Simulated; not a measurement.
# C₇H₁₂O₂: one molecule under many settings

How do the results and run time of C₇H₁₂O₂ respond when the settings are drawn wide?

The runs use an electronic-structure code, Gaussian basis; the settings change from run to run.

1 further run of the same task is left out (it didn't finish).

## 1. The relaxed structure

The structure was relaxed beforehand with PBE0-D4 in a triple-zeta def2 set.

SMILES `CC(C)(C)C(=O)/C=C\O`, 21 atoms, charge 0, spin multiplicity 1.

Atoms are counted from 1 here; the program's logs count them from 0.

Bond lengths: C1–C2 1.531 Å, C1–H10 1.093 Å, C1–H11 1.093 Å, C1–H12 1.092 Å, C2–C3 1.531 Å, C2–C4 1.522 Å, C2–C5 1.523 Å, C3–H13 1.093 Å, C3–H14 1.093 Å, C3–H15 1.092 Å, C4–H16 1.091 Å, C4–H17 1.091 Å, C4–H18 1.093 Å, C5–O6 1.240 Å, C5–C7 1.440 Å, C7–C8 1.358 Å, C7–H19 1.079 Å, C8–O9 1.308 Å and more. Angles: C2–C1–H10 109.5°, C2–C1–H11 111.1°, C2–C1–H12 112.1°, H10–C1–H11 108.0°, H10–C1–H12 107.9°, H11–C1–H12 108.1°, C1–C2–C3 109.8°, C1–C2–C4 109.8°, C1–C2–C5 108.8°, C3–C2–C4 109.8°, C3–C2–C5 108.8°, C4–C2–C5 109.9°, C2–C3–H13 109.5°, C2–C3–H14 111.1°, C2–C3–H15 112.1°, H13–C3–H14 108.0°, H13–C3–H15 107.9°, H14–C3–H15 108.1° and more.

## 2. BHLYP/def2-TZVPD

Set apart from the defaults: atoms shaken by 0.08 Å, a grid of angular degree 11, relativity set to none.

in.yaml reads:

```yaml
crystal:
  periodic: [false, false, false]
  atoms:
    - {symbol: C, position_ang: [-1.243911, -0.494436, -1.200617]}
    - {symbol: C, position_ang: [-0.464239, -0.575779, -0.025147]}
    - {symbol: C, position_ang: [0.667230, -1.621110, -0.510340]}
    - {symbol: C, position_ang: [-1.277517, -1.223068, 0.957411]}
    - {symbol: C, position_ang: [0.213891, 0.645728, 0.669562]}
    - {symbol: O, position_ang: [-0.004474, 0.984234, 1.587017]}
    - {symbol: C, position_ang: [1.151328, 1.455383, -0.321912]}
    - {symbol: C, position_ang: [1.722165, 2.632006, 0.189862]}
    - {symbol: O, position_ang: [1.288903, 2.871081, 1.433076]}
    - {symbol: H, position_ang: [-1.722591, -1.235150, -1.842924]}
    - {symbol: H, position_ang: [-2.010733, 0.341833, -1.048684]}
    - {symbol: H, position_ang: [-0.684491, -0.013155, -2.197820]}
    - {symbol: H, position_ang: [0.223405, -2.670148, -0.700176]}
    - {symbol: H, position_ang: [1.298299, -1.931869, 0.370502]}
    - {symbol: H, position_ang: [1.406882, -1.220925, -1.208449]}
    - {symbol: H, position_ang: [-2.093587, -0.524592, 1.271128]}
    - {symbol: H, position_ang: [-0.685724, -1.586102, 1.875303]}
    - {symbol: H, position_ang: [-1.701291, -2.225678, 0.514419]}
    - {symbol: H, position_ang: [1.313684, 0.983382, -1.242083]}
    - {symbol: H, position_ang: [2.218316, 3.181377, -0.442595]}
    - {symbol: H, position_ang: [0.617094, 2.364929, 1.874023]}
basis:
  gaussian: {orbitals: def2-TZVPD, final_grid: {core_spheres: 5, valence_spheres: 4, degree: 11}}
hamiltonian: {xc: {name: BHLYP}, pseudopotentials: {relativity: none}}
```

Started as:

```sh
$ dft run in.yaml --threads 4 --pin off --events-out ev --progress --plain --max-ram 66560MiB --backend cuda --devices 0, --max-vram 37GiB
```

Output:

```text
Functional definition: BHLYP
  name "BHLYP"
  cite "Becke, J. Chem. Phys. 98, 1372 (1993) doi:10.1063/1.464304"
  cite "Becke, Phys. Rev. A 38, 3098 (1988) doi:10.1103/PhysRevA.38.3098"
  cite "Lee, Yang & Parr, Phys. Rev. B 37, 785 (1988) doi:10.1103/PhysRevB.37.785"
  parameter a = 0.5
  exchange = (1 - a)*b88_x + a*exact_x
  correlation = lyp_c
2629 factors; their error is unknown
mean field evaluation 1: about -11527.4190 eV, gradient 7.8e1 eV
mean field evaluation 2: about -11528.4305 eV, gradient 7.3e1 eV
mean field evaluation 4: about -11539.8503 eV, gradient 3.7e0 eV
mean field evaluation 8: about -11539.9166 eV, gradient 1.6e-1 eV
mean field evaluation 16: about -11539.9536 eV, gradient 2.6e-3 eV
mean field -11539.95355498 eV, -424.0854710839 hartree, gradient 5.0e-5 eV, S^2 0.000000; 0 other end points of the search recorded, 0 dependent functions left out
reference -11539.95377183 eV, -424.0854790532 hartree; 35, 35 occupied and 412, 412 virtual orbitals, 2629 factors
Total energy: -11539.95377183 eV, -424.0854790532 hartree
```

Wall time 12 s (1 × H100 (card shared with other runs) with 4 threads of AMD EPYC 7R13, shared host); peak host memory 0.9 GiB.

## 3. RPBE/aug-pcseg-2

Set apart from the defaults: unrestricted orbitals, atoms shaken by 0.03 Å.

in.yaml reads:

```yaml
crystal:
  periodic: [false, false, false]
  atoms:
    - {symbol: C, position_ang: [-1.240618, -0.353584, -1.279576]}
    - {symbol: C, position_ang: [-0.452974, -0.660953, -0.072011]}
    - {symbol: C, position_ang: [0.704820, -1.688380, -0.400164]}
    - {symbol: C, position_ang: [-1.366085, -1.284893, 1.025841]}
    - {symbol: C, position_ang: [0.166451, 0.645902, 0.460358]}
    - {symbol: O, position_ang: [-0.120027, 0.988672, 1.640524]}
    - {symbol: C, position_ang: [1.043853, 1.353179, -0.367437]}
    - {symbol: C, position_ang: [1.586409, 2.509779, 0.155966]}
    - {symbol: O, position_ang: [1.347742, 2.987833, 1.359571]}
    - {symbol: H, position_ang: [-1.666583, -1.286598, -1.688752]}
    - {symbol: H, position_ang: [-2.062206, 0.258055, -1.066980]}
    - {symbol: H, position_ang: [-0.601044, 0.083251, -2.109505]}
    - {symbol: H, position_ang: [0.275517, -2.584541, -0.742368]}
    - {symbol: H, position_ang: [1.342105, -1.832410, 0.445450]}
    - {symbol: H, position_ang: [1.301782, -1.283142, -1.192225]}
    - {symbol: H, position_ang: [-2.103703, -0.592576, 1.303635]}
    - {symbol: H, position_ang: [-0.750683, -1.529329, 1.921908]}
    - {symbol: H, position_ang: [-1.780196, -2.243219, 0.610756]}
    - {symbol: H, position_ang: [1.332248, 1.076756, -1.386660]}
    - {symbol: H, position_ang: [2.235458, 3.138937, -0.450144]}
    - {symbol: H, position_ang: [0.748040, 2.288755, 1.733038]}
basis:
  gaussian: {orbitals: aug-pcseg-2}
magnetization: {spin_polarized: true, initial_magnetization: 0}
hamiltonian: {xc: {name: RPBE}}
output: {forces: true}
```

The command is unchanged.

Output (excerpt; [...] marks lines left out):

```text
Functional definition: RPBE
  name "RPBE"
  cite "Hammer, Hansen & Nørskov, Phys. Rev. B 59, 7413 (1999) doi:10.1103/PhysRevB.59.7413"
  cite "Perdew, Burke & Ernzerhof, Phys. Rev. Lett. 77, 3865 (1996) doi:10.1103/PhysRevLett.77.3865"
[...]
2546 factors; their error is unknown
[...]
mean field -11553.32743474 eV, -424.5769521002 hartree, gradient 1.5e-5 eV, S^2 0.000000; 0 other end points of the search recorded, 2 dependent functions left out
[...]
reference -11553.32753089 eV, -424.5769556334 hartree; 35, 35 occupied and 653, 653 virtual orbitals, 2546 factors
Total energy: -11553.32753089 eV, -424.5769556334 hartree
Atom 0 at    -1.240618    -0.353584    -1.279576 Å, force     0.851140    -1.020009    -2.725517 eV/Å
Atom 1 at    -0.452974    -0.660953    -0.072011 Å, force     1.026023    -0.938449     1.661882 eV/Å
[...]
Atom 11 at    -0.601044     0.083251    -2.109505 Å, force    -0.740244    -0.210839     0.696393 eV/Å
Atom 12 at     0.275517    -2.584541    -0.742368 Å, force    -0.619088    -1.569760    -0.377495 eV/Å
Atom 13 at     1.342105    -1.832410     0.445450 Å, force     0.487960    -0.343170     0.832545 eV/Å
Atom 14 at     1.301782    -1.283142    -1.192225 Å, force     0.636319     0.225807    -0.745205 eV/Å
Atom 15 at    -2.103703    -0.592576     1.303635 Å, force    -1.439468     0.862237     0.508837 eV/Å
Atom 16 at    -0.750683    -1.529329     1.921908 Å, force    -0.393020     0.069882    -0.331617 eV/Å
Atom 17 at    -1.780196    -2.243219     0.610756 Å, force    -0.012644     0.673649     0.407203 eV/Å
Atom 18 at     1.332248     1.076756    -1.386660 Å, force    -0.215555    -0.062245     0.309511 eV/Å
Atom 19 at     2.235458     3.138937    -0.450144 Å, force     0.258550     0.162182    -0.051051 eV/Å
Atom 20 at     0.748040     2.288755     1.733038 Å, force    -0.917110    -0.658814     0.875150 eV/Å
Dipole moment:     0.130722    -0.163417    -0.516730 e Å
```

Wall time 18 s (1 × H100 (card shared with other runs) with 4 threads of AMD EPYC 7R13, shared host); peak host memory 1.8 GiB.

Largest force 3.032 eV/Å, dipole 2.68 D, ⟨S²⟩ 0.000.

## 4. r2SCANh/6-31++G**

Options: charge -1, multiplicity 2, high accuracy.

in.yaml reads:

```yaml
crystal:
  periodic: [false, false, false]
  atoms:
    - {symbol: C, position_ang: [-1.257143, -0.367118, -1.292844]}
    - {symbol: C, position_ang: [-0.433169, -0.685608, -0.041883]}
    - {symbol: C, position_ang: [0.703290, -1.647263, -0.400640]}
    - {symbol: C, position_ang: [-1.326842, -1.316947, 1.015839]}
    - {symbol: C, position_ang: [0.167325, 0.608045, 0.492697]}
    - {symbol: O, position_ang: [-0.105778, 0.993031, 1.638976]}
    - {symbol: C, position_ang: [1.052395, 1.378900, -0.341539]}
    - {symbol: C, position_ang: [1.583036, 2.532329, 0.141173]}
    - {symbol: O, position_ang: [1.342869, 3.004222, 1.336811]}
    - {symbol: H, position_ang: [-1.709170, -1.285660, -1.675999]}
    - {symbol: H, position_ang: [-2.061910, 0.335928, -1.065339]}
    - {symbol: H, position_ang: [-0.645965, 0.062841, -2.088599]}
    - {symbol: H, position_ang: [0.283816, -2.587049, -0.769023]}
    - {symbol: H, position_ang: [1.319205, -1.871997, 0.473335]}
    - {symbol: H, position_ang: [1.353340, -1.242781, -1.178753]}
    - {symbol: H, position_ang: [-2.142154, -0.648342, 1.295630]}
    - {symbol: H, position_ang: [-0.765681, -1.546294, 1.922801]}
    - {symbol: H, position_ang: [-1.755242, -2.244442, 0.628131]}
    - {symbol: H, position_ang: [1.304200, 1.062465, -1.342294]}
    - {symbol: H, position_ang: [2.255656, 3.148222, -0.451547]}
    - {symbol: H, position_ang: [0.713422, 2.328120, 1.749967]}
basis:
  gaussian: {orbitals: "6-31++G**"}
total_charge: -1
magnetization: {spin_polarized: true, initial_magnetization: 1}
hamiltonian: {xc: {name: r2SCANh}}
accuracy: high
output: {forces: true}
```

Started as:

```sh
$ dft run in.yaml --threads 4 --pin off --events-out ev --progress --plain --max-ram 66560MiB --backend cpu
```

Output (excerpt; [...] marks lines left out):

```text
Functional definition: r2SCANh
  name "r2SCANh"
  cite "Bursch, Neugebauer, Ehlert & Grimme, J. Chem. Phys. 156, 134105 (2022) doi:10.1063/5.0086040"
  cite "Furness, Kaplan, Ning, Perdew & Sun, J. Phys. Chem. Lett. 11, 8208 (2020) doi:10.1021/acs.jpclett.0c02405"
  cite "Furness, Kaplan, Ning, Perdew & Sun, J. Phys. Chem. Lett. 11, 9248 (2020) doi:10.1021/acs.jpclett.0c03077"
  parent r2scan
[...]
5363 factors; integrals over basis functions are off by at most 8.7e-9 eV
[...]
mean field -11542.32878039 eV, -424.1727590078 hartree, gradient 2.9e-8 eV, S^2 0.764565; 20 other end points of the search recorded, 0 dependent functions left out
[...]
reference -11542.32880362 eV, -424.1727598616 hartree; 36, 35 occupied and 207, 208 virtual orbitals, 5363 factors
Total energy: -11542.32880362 eV, -424.1727598616 hartree
[...]
Atom 11 at    -0.645965     0.062841    -2.088599 Å, force     0.070730     0.035487    -0.011664 eV/Å
Atom 12 at     0.283816    -2.587049    -0.769023 Å, force    -0.024247    -0.401281    -0.151121 eV/Å
Atom 13 at     1.319205    -1.871997     0.473335 Å, force     0.026186     0.030271     0.053822 eV/Å
Atom 14 at     1.353340    -1.242781    -1.178753 Å, force     0.012689     0.037291    -0.007734 eV/Å
Atom 15 at    -2.142154    -0.648342     1.295630 Å, force    -0.024514     0.093717     0.032381 eV/Å
Atom 16 at    -0.765681    -1.546294     1.922801 Å, force     0.057720     0.025631     0.048138 eV/Å
Atom 17 at    -1.755242    -2.244442     0.628131 Å, force    -0.045498    -0.139341    -0.034475 eV/Å
Atom 18 at     1.304200     1.062465    -1.342294 Å, force     0.045440    -0.033723    -0.148657 eV/Å
Atom 19 at     2.255656     3.148222    -0.451547 Å, force     0.053650     0.069517    -0.054549 eV/Å
Atom 20 at     0.713422     2.328120     1.749967 Å, force    -0.070190    -0.183827    -0.111580 eV/Å
Dipole moment:    -0.231252     0.497010    -0.112391 e Å
```

Wall time 4.7 min (4 threads of AMD EPYC 7R13, shared host); peak memory 3.4 GiB.

Largest force 3.495 eV/Å, ⟨S²⟩ 0.765.

## 5. B2PLYP/aug-cc-pVDZ

This run has density fitting with def2-universal-jkfit, the search for lower states set to light.

Edit in.yaml of step 4 so:

```diff
@@ -25,7 +25,4 @@
 basis:
-  gaussian: {orbitals: "6-31++G**"}
-total_charge: -1
-magnetization: {spin_polarized: true, initial_magnetization: 1}
-hamiltonian: {xc: {name: r2SCANh}}
-accuracy: high
-output: {forces: true}
+  gaussian: {orbitals: aug-cc-pVDZ, fitting: {mean_field: def2-universal-jkfit}}
+hamiltonian: {xc: {name: B2PLYP}}
+scf: {lower_state_search: light}
```

Started as:

```sh
$ dft run in.yaml --threads 4 --pin off --events-out ev --progress --plain --max-ram 66560MiB --backend cuda --devices 0, --max-vram 37GiB
```

Output (excerpt; [...] marks lines left out):

```text
Functional definition: B2PLYP
  name "B2PLYP"
  cite "Grimme, J. Chem. Phys. 124, 034108 (2006) doi:10.1063/1.2148954"
  cite "Becke, Phys. Rev. A 38, 3098 (1988) doi:10.1103/PhysRevA.38.3098"
  cite "Lee, Yang & Parr, Phys. Rev. B 37, 785 (1988) doi:10.1103/PhysRevB.37.785"
[...]
895 factors; integrals over basis functions are off by at most 2.2e-1 eV
[...]
mean field -11526.11072747 eV, -423.5767565560 hartree, gradient 1.9e-6 eV, S^2 0.000000; 0 other end points of the search recorded, 0 dependent functions left out
9 core orbitals not correlated: weight in the atoms' cores, before any rotation towards them, 1.000 or more for the frozen orbitals, at most 0.000 for the correlated occupied ones
reference -11526.11100408 eV, -423.5767667214 hartree; 26, 26 occupied and 280, 280 virtual orbitals, 895 factors
second order -47.12400244 eV of doubles, -0.00000000 eV of singles
Total energy: -11538.83448474 eV, -424.0443460114 hartree
```

It took 10 s on 1 × H100 (card shared with other runs) with 4 threads of AMD EPYC 7R13, shared host; peak host memory 1.2 GiB.

[end of part 1 of 2]
